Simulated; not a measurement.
**WHO+ (quintet): from Hartree-Fock to the top rungs, def2-SVP**

How much of the correlation energy of WHO+ (quintet) does each wave-function method recover here?

Computed with an electronic-structure code, Gaussian basis. Level: def2-SVP, core rule «outside noble gas», up to 5 orbitals frozen.

Plan: UHF; CCSD(T) on ROHF; CCSD(T) on UHF; CISD; CCSDT(Q) on ROHF; CCSDT(Q) on UHF; CASSCF and MRCISD+Q, 12 electrons in 11 orbitals; CASSCF and NEVPT2, 12 electrons in 11 orbitals.

31 further runs of the same task are left out: 6 for a known fault of the program, 10 that didn't finish, 15 set aside as unsound or not needed.

### Step 1. The geometry

The geometry is a PBE0/def2-TZVP stationary point (not a proven minimum) of the parent state, kept for this charge and spin. No spin-orbit coupling is included. Elements past krypton take def2 core potentials.

3 atoms, charge 1, spin multiplicity 5.

Atoms are counted from 1 here; the program's logs count them from 0.

Bond lengths: W1–O2 1.971 Å, W1–H3 1.725 Å. Angles: O2–W1–H3 121.7°.

Coordinates:

```xyz
3

W     0.0000   -0.0163    0.1518
O     0.0000    0.0989   -1.8159
H     0.0000    1.3964    1.1410
```

In the tables R marks a restricted open-shell determinant and U an unrestricted one; 'valence' is the active space of 12 electrons in 11 orbitals; energies count from the table's Hartree-Fock row.

### Step 2. UHF

in.yaml

```yaml
crystal:
  periodic: [false, false, false]
  atoms:
    - {symbol: W, position_ang: [0.000000, -0.016260, 0.151778]}
    - {symbol: O, position_ang: [0.000000, 0.098866, -1.815880]}
    - {symbol: H, position_ang: [0.000000, 1.396412, 1.141010]}
basis:
  gaussian: {orbitals: def2-SVP}
total_charge: 1
magnetization: {spin_polarized: true, initial_magnetization: 4}
hamiltonian: {xc: hf}
output: {orbitals: {seedname: orbitals}}
```

On the command line:

```bash
$ dft run in.yaml --threads 1 --pin off --events-out ev --progress --plain --max-ram 2393MiB
```

Output:

```text
Functional definition: HF
  name "HF"
  cite "Fock, Z. Phys. 61, 126 (1930) doi:10.1007/BF01340294"
  parent pbe
  exchange = exact_x
  correlation = 0
498 factors; integrals over basis functions are off by at most 9.4e-4 eV
mean field evaluation 1: about -3827.2989 eV, gradient 5.8e1 eV
mean field evaluation 2: about -3827.4212 eV, gradient 5.8e1 eV
mean field evaluation 4: about -3842.4688 eV, gradient 1.4e1 eV
mean field evaluation 8: about -3843.8615 eV, gradient 4.1e0 eV
mean field evaluation 16: about -3847.4582 eV, gradient 4.6e-1 eV
mean field evaluation 32: about -3846.0252 eV, gradient 2.1e0 eV
mean field evaluation 64: about -3847.2302 eV, gradient 2.8e-1 eV
mean field evaluation 96: about -3847.4640 eV, gradient 1.1e-1 eV
mean field evaluation 128: about -3847.4332 eV, gradient 5.1e-1 eV
mean field evaluation 160: about -3846.8132 eV, gradient 7.7e-1 eV
mean field evaluation 192: about -3846.7177 eV, gradient 2.3e0 eV
mean field evaluation 224: about -3846.6633 eV, gradient 8.4e-1 eV
mean field evaluation 256: about -3842.6956 eV, gradient 1.4e1 eV
mean field evaluation 288: about -3844.4908 eV, gradient 2.3e1 eV
mean field evaluation 320: about -3847.1948 eV, gradient 2.9e-1 eV
mean field evaluation 352: about -3846.9292 eV, gradient 7.1e-1 eV
mean field evaluation 384: about -3846.6464 eV, gradient 3.1e0 eV
mean field evaluation 416: about -3843.6536 eV, gradient 3.2e0 eV
mean field evaluation 448: about -3847.1705 eV, gradient 7.3e-1 eV
mean field evaluation 480: about -3843.6292 eV, gradient 4.0e0 eV
mean field -3847.46782414 eV, -141.3918346297 hartree, gradient 9.6e-6 eV, S^2 6.044586; 4 other end points of the search recorded, 0 dependent functions left out
reference -3847.46782414 eV, -141.3918346297 hartree; 13, 9 occupied and 38, 42 virtual orbitals, 498 factors
Total energy: -3847.46782414 eV, -141.3918346297 hartree
```

Wall time 2.4 s (1 thread of Arm Neoverse V1, shared host).

From the report: ⟨S²⟩ of the determinant 6.045 (pure quintet: 6.00).

### Step 3. CCSD(T) on ROHF

Edit in.yaml of step 2 so:

```diff
@@ -9,4 +9,4 @@
 total_charge: 1
-magnetization: {spin_polarized: true, initial_magnetization: 4}
-hamiltonian: {xc: hf}
-output: {orbitals: {seedname: orbitals}}
+magnetization: {spin_polarized: false, initial_magnetization: 4}
+correlation: {method: ccsd_t, electrons: outside_noble_gas}
+output: {forces: true}
```

Launched as before.

Output (excerpt; [...] marks lines left out):

```text
Functional definition: HF
  name "HF"
  cite "Fock, Z. Phys. 61, 126 (1930) doi:10.1007/BF01340294"
  parent pbe
[...]
498 factors; integrals over basis functions are off by at most 9.4e-4 eV
[...]
mean field -3847.20663183 eV, -141.3822359895 hartree, gradient 5.3e-6 eV, S^2 6.000000; 34 other end points of the search recorded, 0 dependent functions left out
[...]
determinant -3847.20663183 eV, -141.3822359895 hartree, with singles and doubles -3854.50235069 eV, -141.6503487123 hartree
determinant -3846.92714730 eV, -141.3719651224 hartree, with singles and doubles -3854.03786291 eV, -141.6332791011 hartree
determinant -3846.80114562 eV, -141.3673346460 hartree, with singles and doubles -3854.01474046 eV, -141.6324293668 hartree
determinant -3846.62599878 eV, -141.3608981183 hartree, with singles and doubles -3853.70029383 eV, -141.6208736664 hartree
[...]
5 core orbitals not correlated: weight in the atoms' cores, before any rotation towards them, 0.996 or more for the frozen orbitals, at most 0.003 for the correlated occupied ones
reference -3847.20663183 eV, -141.3822359895 hartree; 8, 4 occupied and 38, 42 virtual orbitals, 498 factors
second order -6.49871374 eV of doubles, -0.08516470 eV of singles
cycle   1  -7.32799404 eV  change    8.0e-7 eV  update   5.9e-6
[...]
cycle  13  -7.32798942 eV  change   -8.5e-8 eV  update   8.5e-8
perturbative correction -0.35053733 eV, -0.0128820092 hartree
[...]
Total energy: -3854.88515858 eV, -141.6644166427 hartree
Atom 0 at     0.000000    -0.016260     0.151778 Å, force     0.000000     0.526939    -2.200738 eV/Å
Atom 1 at     0.000000     0.098866    -1.815880 Å, force    -0.000000    -0.170983     2.408089 eV/Å
Atom 2 at     0.000000     1.396412     1.141010 Å, force    -0.000000    -0.355955    -0.207351 eV/Å
Dipole moment:    -0.000000    -0.260933     0.451024 e Å
```

It took 35 s on 1 thread of Arm Neoverse V1, shared host.

From the report: correlation -7.6785 eV; T1 0.051; largest double amplitude 0.05.

### Step 4. CCSD(T) on UHF

Edit in.yaml of step 3 so:

```diff
@@ -9,3 +9,3 @@
 total_charge: 1
-magnetization: {spin_polarized: false, initial_magnetization: 4}
+magnetization: {spin_polarized: true, initial_magnetization: 4}
 correlation: {method: ccsd_t, electrons: outside_noble_gas}
```

Launched as before.

Output (excerpt; [...] marks lines left out):

```text
Functional definition: HF
  name "HF"
  cite "Fock, Z. Phys. 61, 126 (1930) doi:10.1007/BF01340294"
  parent pbe
[...]
498 factors; integrals over basis functions are off by at most 9.4e-4 eV
[...]
mean field -3847.46782414 eV, -141.3918346297 hartree, gradient 3.2e-6 eV, S^2 6.044587; 31 other end points of the search recorded, 0 dependent functions left out
determinant -3847.46782414 eV, -141.3918346297 hartree, with singles and doubles -3854.58466084 eV, -141.6533735547 hartree
determinant -3847.19648730 eV, -141.3818631848 hartree, with singles and doubles -3854.12333674 eV, -141.6364202066 hartree
determinant -3847.06611160 eV, -141.3770719664 hartree, with singles and doubles -3854.09373239 eV, -141.6353322669 hartree
determinant -3846.90355258 eV, -141.3710980326 hartree, with singles and doubles -3853.77060250 eV, -141.6234574625 hartree
[...]
5 core orbitals not correlated: weight in the atoms' cores, before any rotation towards them, 0.995 or more for the frozen orbitals, at most 0.003 for the correlated occupied ones
reference -3847.46782414 eV, -141.3918346297 hartree; 8, 4 occupied and 38, 42 virtual orbitals, 498 factors
second order -6.40033644 eV of doubles, -0.00000000 eV of singles
cycle   1  -7.14998852 eV  change   -3.6e-8 eV  update   6.1e-6
[...]
cycle  13  -7.14997906 eV  change    2.1e-8 eV  update   8.6e-8
perturbative correction -0.34446727 eV, -0.0126589386 hartree
[...]
Total energy: -3854.96227046 eV, -141.6672504522 hartree
Atom 0 at     0.000000    -0.016260     0.151778 Å, force    -0.000000     0.552270    -2.121871 eV/Å
Atom 1 at     0.000000     0.098866    -1.815880 Å, force     0.000000    -0.161308     2.363588 eV/Å
Atom 2 at     0.000000     1.396412     1.141010 Å, force    -0.000000    -0.390963    -0.241717 eV/Å
Dipole moment:    -0.000000    -0.268811     0.448353 e Å
```

It took 32 s on 1 thread of Arm Neoverse V1, shared host.

From the report: ⟨S²⟩ of the determinant 6.045 (pure quintet: 6.00); correlation -7.4944 eV; T1 0.051; largest double amplitude 0.05.

### Step 5. CISD

Edit in.yaml of step 4 so:

```diff
@@ -9,4 +9,3 @@
 total_charge: 1
-magnetization: {spin_polarized: true, initial_magnetization: 4}
-correlation: {method: ccsd_t, electrons: outside_noble_gas}
-output: {forces: true}
+magnetization: {spin_polarized: false, initial_magnetization: 4}
+correlation: {active_space: {ras: {orbitals: [4, 4, 38], electrons: 12, max_holes: 2, max_particles: 2}, fixed_orbitals: true}}
```

Launched as before.

Output (excerpt; [...] marks lines left out):

```text
Functional definition: HF
  name "HF"
  cite "Fock, Z. Phys. 61, 126 (1930) doi:10.1007/BF01340294"
  parent pbe
[...]
498 factors; integrals over basis functions are off by at most 9.4e-4 eV
[...]
mean field -3847.20663183 eV, -141.3822359895 hartree, gradient 5.3e-6 eV, S^2 6.000000; 20 other end points of the search recorded, 0 dependent functions left out
reference -3847.20663183 eV, -141.3822359895 hartree; 13, 9 occupied and 38, 42 virtual orbitals, 498 factors
state -3853.95861633 eV, -141.6303668430 hartree
Total energy: -3853.95861633 eV, -141.6303668430 hartree
```

Run time: 40 s. Hardware: 1 thread of Arm Neoverse V1, shared host.

From the report: 311,628 determinants.

### Step 6. CCSDT(Q) on ROHF

Edit in.yaml of step 5 so:

```diff
@@ -10,2 +10,2 @@
 magnetization: {spin_polarized: false, initial_magnetization: 4}
-correlation: {active_space: {ras: {orbitals: [4, 4, 38], electrons: 12, max_holes: 2, max_particles: 2}, fixed_orbitals: true}}
+correlation: {method: ccsdt_q, electrons: outside_noble_gas}
```

The command is unchanged.

Output (excerpt; [...] marks lines left out):

```text
Functional definition: HF
  name "HF"
  cite "Fock, Z. Phys. 61, 126 (1930) doi:10.1007/BF01340294"
  parent pbe
[...]
919 factors; integrals over basis functions are off by at most 1.7e-7 eV
[...]
mean field -3847.20671215 eV, -141.3822389411 hartree, gradient 5.4e-6 eV, S^2 6.000000; 34 other end points of the search recorded, 0 dependent functions left out
[...]
determinant -3847.20671215 eV, -141.3822389411 hartree, with singles and doubles -3854.50242982 eV, -141.6503516204 hartree
determinant -3846.92723214 eV, -141.3719682403 hartree, with singles and doubles -3854.03794607 eV, -141.6332821572 hartree
determinant -3846.80122831 eV, -141.3673376849 hartree, with singles and doubles -3854.01482309 eV, -141.6324324035 hartree
determinant -3846.62608696 eV, -141.3609013591 hartree, with singles and doubles -3853.70038382 eV, -141.6208769735 hartree
[...]
determinant -3847.20671215 eV, -141.3822389411 hartree, with singles and doubles -3854.53470553 eV, -141.6515377306 hartree
determinant -3846.92723214 eV, -141.3719682403 hartree, with singles and doubles -3854.04757209 eV, -141.6336359069 hartree
determinant -3846.80122831 eV, -141.3673376849 hartree, with singles and doubles -3854.05031146 eV, -141.6337365770 hartree
[...]
5 core orbitals not correlated: weight in the atoms' cores, before any rotation towards them, 0.996 or more for the frozen orbitals, at most 0.003 for the correlated occupied ones
reference -3847.20671215 eV, -141.3822389411 hartree; 8, 4 occupied and 38, 42 virtual orbitals, 919 factors
second order -6.49873654 eV of doubles, -0.08516427 eV of singles
cycle   1  -6.74305121 eV  change   -1.6e-1 eV  update   1.6e-1
[...]
cycle  54  -7.79542057 eV  change   -4.3e-7 eV  update   2.3e-7
perturbative correction -0.03815903 eV, -0.0014023184 hartree
Total energy: -3855.04029174 eV, -141.6701176814 hartree
```

Wall time 2.3 min (1 thread of Arm Neoverse V1, shared host); peak memory 0.7 GiB.

From the report: correlation -7.8336 eV; T1 0.062; largest double amplitude 0.15.

### Step 7. CCSDT(Q) on UHF

Edit in.yaml of step 6 so:

```diff
@@ -9,3 +9,3 @@
 total_charge: 1
-magnetization: {spin_polarized: false, initial_magnetization: 4}
+magnetization: {spin_polarized: true, initial_magnetization: 4}
 correlation: {method: ccsdt_q, electrons: outside_noble_gas}
```

Launched as before.

Output (excerpt; [...] marks lines left out):

```text
Functional definition: HF
  name "HF"
  cite "Fock, Z. Phys. 61, 126 (1930) doi:10.1007/BF01340294"
  parent pbe
[...]
919 factors; integrals over basis functions are off by at most 1.7e-7 eV
[...]
mean field -3847.46790349 eV, -141.3918375459 hartree, gradient 3.2e-6 eV, S^2 6.044587; 31 other end points of the search recorded, 0 dependent functions left out
determinant -3847.46790349 eV, -141.3918375459 hartree, with singles and doubles -3854.58473980 eV, -141.6533764562 hartree
determinant -3847.19657104 eV, -141.3818662621 hartree, with singles and doubles -3854.12341989 eV, -141.6364232624 hartree
determinant -3847.06619301 eV, -141.3770749580 hartree, with singles and doubles -3854.09381470 eV, -141.6353352915 hartree
determinant -3846.90363929 eV, -141.3711012190 hartree, with singles and doubles -3853.77069180 eV, -141.6234607441 hartree
[...]
determinant -3847.46790349 eV, -141.3918375459 hartree, with singles and doubles -3854.61789189 eV, -141.6545947733 hartree
determinant -3847.19657104 eV, -141.3818662621 hartree, with singles and doubles -3854.13305651 eV, -141.6367774014 hartree
determinant -3847.06619301 eV, -141.3770749580 hartree, with singles and doubles -3854.12654887 eV, -141.6365382501 hartree
5 core orbitals not correlated: weight in the atoms' cores, before any rotation towards them, 0.995 or more for the frozen orbitals, at most 0.003 for the correlated occupied ones
reference -3847.46790349 eV, -141.3918375459 hartree; 8, 4 occupied and 38, 42 virtual orbitals, 919 factors
second order -6.40035809 eV of doubles, -0.00000000 eV of singles
cycle   1  -6.55684872 eV  change   -1.6e-1 eV  update   1.5e-1
[...]
cycle  53  -7.61069747 eV  change   -1.6e-8 eV  update   2.8e-7
perturbative correction -0.06927907 eV, -0.0025459587 hartree
Total energy: -3855.14788002 eV, -141.6740714778 hartree
```

It took 2.1 min on 1 thread of Arm Neoverse V1, shared host; peak memory 0.56 GiB.

From the report: ⟨S²⟩ of the determinant 6.045 (pure quintet: 6.00); correlation -7.6800 eV; T1 0.062; largest double amplitude 0.12.

### Step 8. CASSCF and MRCISD+Q, 12 electrons in 11 orbitals

Edit in.yaml of step 7 so:

```diff
@@ -9,3 +9,3 @@
 total_charge: 1
-magnetization: {spin_polarized: true, initial_magnetization: 4}
-correlation: {method: ccsdt_q, electrons: outside_noble_gas}
+magnetization: {spin_polarized: false, initial_magnetization: 4}
+correlation: {method: fic_mrcisd_q, electrons: outside_noble_gas, active_space: {window: {electrons: 12, orbitals: 11}, shells: [{species: H, l: s, shell: 1}, {species: O, l: s, shell: 2}, {species: O, l: p, shell: 2}, {species: W, l: s, shell: 6}, {species: W, l: d, shell: 5}]}}
```

Launched as before.

Output (excerpt; [...] marks lines left out):

```text
Functional definition: HF
  name "HF"
  cite "Fock, Z. Phys. 61, 126 (1930) doi:10.1007/BF01340294"
  parent pbe
[...]
919 factors; integrals over basis functions are off by at most 1.7e-7 eV
[...]
mean field -3847.20671215 eV, -141.3822389411 hartree, gradient 5.4e-6 eV, S^2 6.000000; 20 other end points of the search recorded, 0 dependent functions left out
reference -3847.20671215 eV, -141.3822389411 hartree; 13, 9 occupied and 38, 42 virtual orbitals, 919 factors
state -3849.83144431 eV, -141.4786960687 hartree
contracted CI cycle   1: correlation 0.00000000 eV, 0.0000000000 hartree, residual 2.22e1 eV
contracted CI cycle   2: correlation -4.58068541 eV, -0.1683370840 hartree, residual 3.84e0 eV
contracted CI cycle   3: correlation -4.74669989 eV, -0.1744380037 hartree, residual 8.55e-1 eV
contracted CI cycle   4: correlation -4.75673788 eV, -0.1748068929 hartree, residual 2.74e-1 eV
contracted CI cycle   5: correlation -4.75772253 eV, -0.1748430782 hartree, residual 8.23e-2 eV
contracted CI cycle   6: correlation -4.75782022 eV, -0.1748466682 hartree, residual 2.80e-2 eV
contracted CI cycle   7: correlation -4.75783235 eV, -0.1748471138 hartree, residual 1.05e-2 eV
contracted CI cycle   8: correlation -4.75783405 eV, -0.1748471765 hartree, residual 4.26e-3 eV
contracted CI cycle   9: correlation -4.75783431 eV, -0.1748471859 hartree, residual 1.58e-3 eV
state -3849.83144431 eV, -141.4786960687 hartree; corrected -3854.87777763 eV, -141.6641453979 hartree
Total energy: -3854.87777763 eV, -141.6641453979 hartree
Checks for a lower state left out: starts, orbital_swaps
```

It took 24 s on 1 thread of Arm Neoverse V1, shared host; peak memory 0.96 GiB.

From the report: 27,280 determinants; active occupations 2.00, 1.96, 1.94, 1.94, 1.01, 1.00, 1.00, 1.00, 0.06, 0.06, 0.04.

### Step 9. CASSCF and NEVPT2, 12 electrons in 11 orbitals

in.yaml

```yaml
crystal:
  periodic: [false, false, false]
  atoms:
    - {symbol: W, position_ang: [0.000000, -0.016260, 0.151778]}
    - {symbol: O, position_ang: [0.000000, 0.098866, -1.815880]}
    - {symbol: H, position_ang: [0.000000, 1.396412, 1.141010]}
basis:
  gaussian: {orbitals: def2-SVP}
total_charge: 1
magnetization: {spin_polarized: false, initial_magnetization: 4}
correlation: {method: sc_nevpt2, electrons: outside_noble_gas, active_space: {window: {electrons: 12, orbitals: 11}, shells: [{species: H, l: s, shell: 1}, {species: O, l: s, shell: 2}, {species: O, l: p, shell: 2}, {species: W, l: s, shell: 6}, {species: W, l: d, shell: 5}]}}
```

Same command.

Output (excerpt; [...] marks lines left out):

```text
Functional definition: HF
  name "HF"
  cite "Fock, Z. Phys. 61, 126 (1930) doi:10.1007/BF01340294"
  parent pbe
[...]
919 factors; integrals over basis functions are off by at most 1.7e-7 eV
[...]
mean field -3847.20671215 eV, -141.3822389411 hartree, gradient 5.4e-6 eV, S^2 6.000000; 20 other end points of the search recorded, 0 dependent functions left out
reference -3847.20671215 eV, -141.3822389411 hartree; 13, 9 occupied and 38, 42 virtual orbitals, 919 factors
state -3849.83144431 eV, -141.4786960687 hartree
state -3849.83144431 eV, -141.4786960687 hartree; corrected -3853.88487351 eV, -141.6276568446 hartree
Total energy: -3853.88487351 eV, -141.6276568446 hartree
Checks for a lower state left out: starts, orbital_swaps
```

It took 17 s on 1 thread of Arm Neoverse V1, shared host.

From the report: 27,280 determinants; active occupations 2.00, 1.96, 1.94, 1.94, 1.01, 1.00, 1.00, 1.00, 0.06, 0.06, 0.04.

### Step 10. Natural occupations

Natural occupations of the CASSCF valence state about the gap (report; correlated orbitals 2 to 11): 1.957, 1.944, 1.939, 1.006, 1.000, 1.000, 0.996, 0.060, 0.056, 0.042. The count of effectively unpaired electrons, Σ n²(2 − n)², is 4.06; a single determinant of this spin has 4.

### Step 11. Misses and costs

No level here is safe as a reference; RCCSDT(Q) serves as a yardstick only. Rows without a time come out of other runs: HF, MP2 and CCSD of CCSD(T), CCSDT of CCSDT(Q), CASSCF and MRCISD of the multireference runs. The times of RCCSD(T), UCCSD(T) include forces.

Differences are taken before rounding.

| method | energy from the lowest RHF (kcal/mol) | from RCCSDT(Q) (kcal/mol) | time |
| --- | --- | --- | --- |
| RHF | 0.00 | +180.65 |  |
| UHF | -6.02 | +174.63 |  |
| RMP2 | -151.83 | +28.82 |  |
| UMP2 | -153.62 | +27.03 |  |
| RCCSD | -168.99 | +11.66 |  |
| UCCSD | -170.91 | +9.74 |  |
| RCCSD(T) | -177.07 | +3.58 | 35 s |
| UCCSD(T) | -178.85 | +1.80 | 32 s |
| RCCSDT | -179.77 | +0.88 |  |
| UCCSDT | -181.53 | -0.88 |  |
| RCCSDT(Q) | -180.65 | 0 | 2.3 min |
| UCCSDT(Q) | -183.13 | -2.48 | 2.1 min |
| CASSCF valence | -60.53 | +120.12 |  |
| NEVPT2 valence | -154.00 | +26.64 | 17 s |
| MRCISD valence | -170.25 | +10.40 |  |
| MRCISD+Q valence | -176.90 | +3.75 | 24 s |

Among the levels timed on like hardware and quicker than the yardstick, those that no quicker one beats, quickest first: NEVPT2 valence (17 s, +26.64 kcal/mol); MRCISD+Q valence (24 s, +3.75 kcal/mol); UCCSD(T) (32 s, +1.80 kcal/mol).

Not comparable, so not listed: CISD (they don't share determinant, frozen orbitals or solution with the rows shown, or repeat one).

### Step 12. Summary of results

| quantity | value |
| --- | --- |
| RCCSDT(Q) below the RHF energy | -7.8337 eV |
| RMP2 from RCCSDT(Q) | +28.82 kcal/mol |
| UMP2 from RCCSDT(Q) | +27.03 kcal/mol |
| RCCSD from RCCSDT(Q) | +11.66 kcal/mol |
| RCCSD(T) from RCCSDT(Q) | +3.58 kcal/mol |
| UCCSD(T) from RCCSDT(Q) | +1.80 kcal/mol |
| UCCSDT(Q) from RCCSDT(Q) | -2.48 kcal/mol |
| NEVPT2 valence from RCCSDT(Q) | +26.64 kcal/mol |
| MRCISD+Q valence from RCCSDT(Q) | +3.75 kcal/mol |
| T1 diagnostic | 0.051 |
| effectively unpaired electrons | 4.06 |

In words: RCCSD(T) lands +3.58 kcal/mol from the yardstick (2.0 % of the correlation energy). CCSD(T) misses by +3.58 kcal/mol on the restricted determinant and by +1.80 kcal/mol on the unrestricted one; the two need not hold the same state or core. The occupations are near whole numbers, but T1 = 0.051 shows that the orbitals relax strongly. Warnings: large T1 diagnostic.
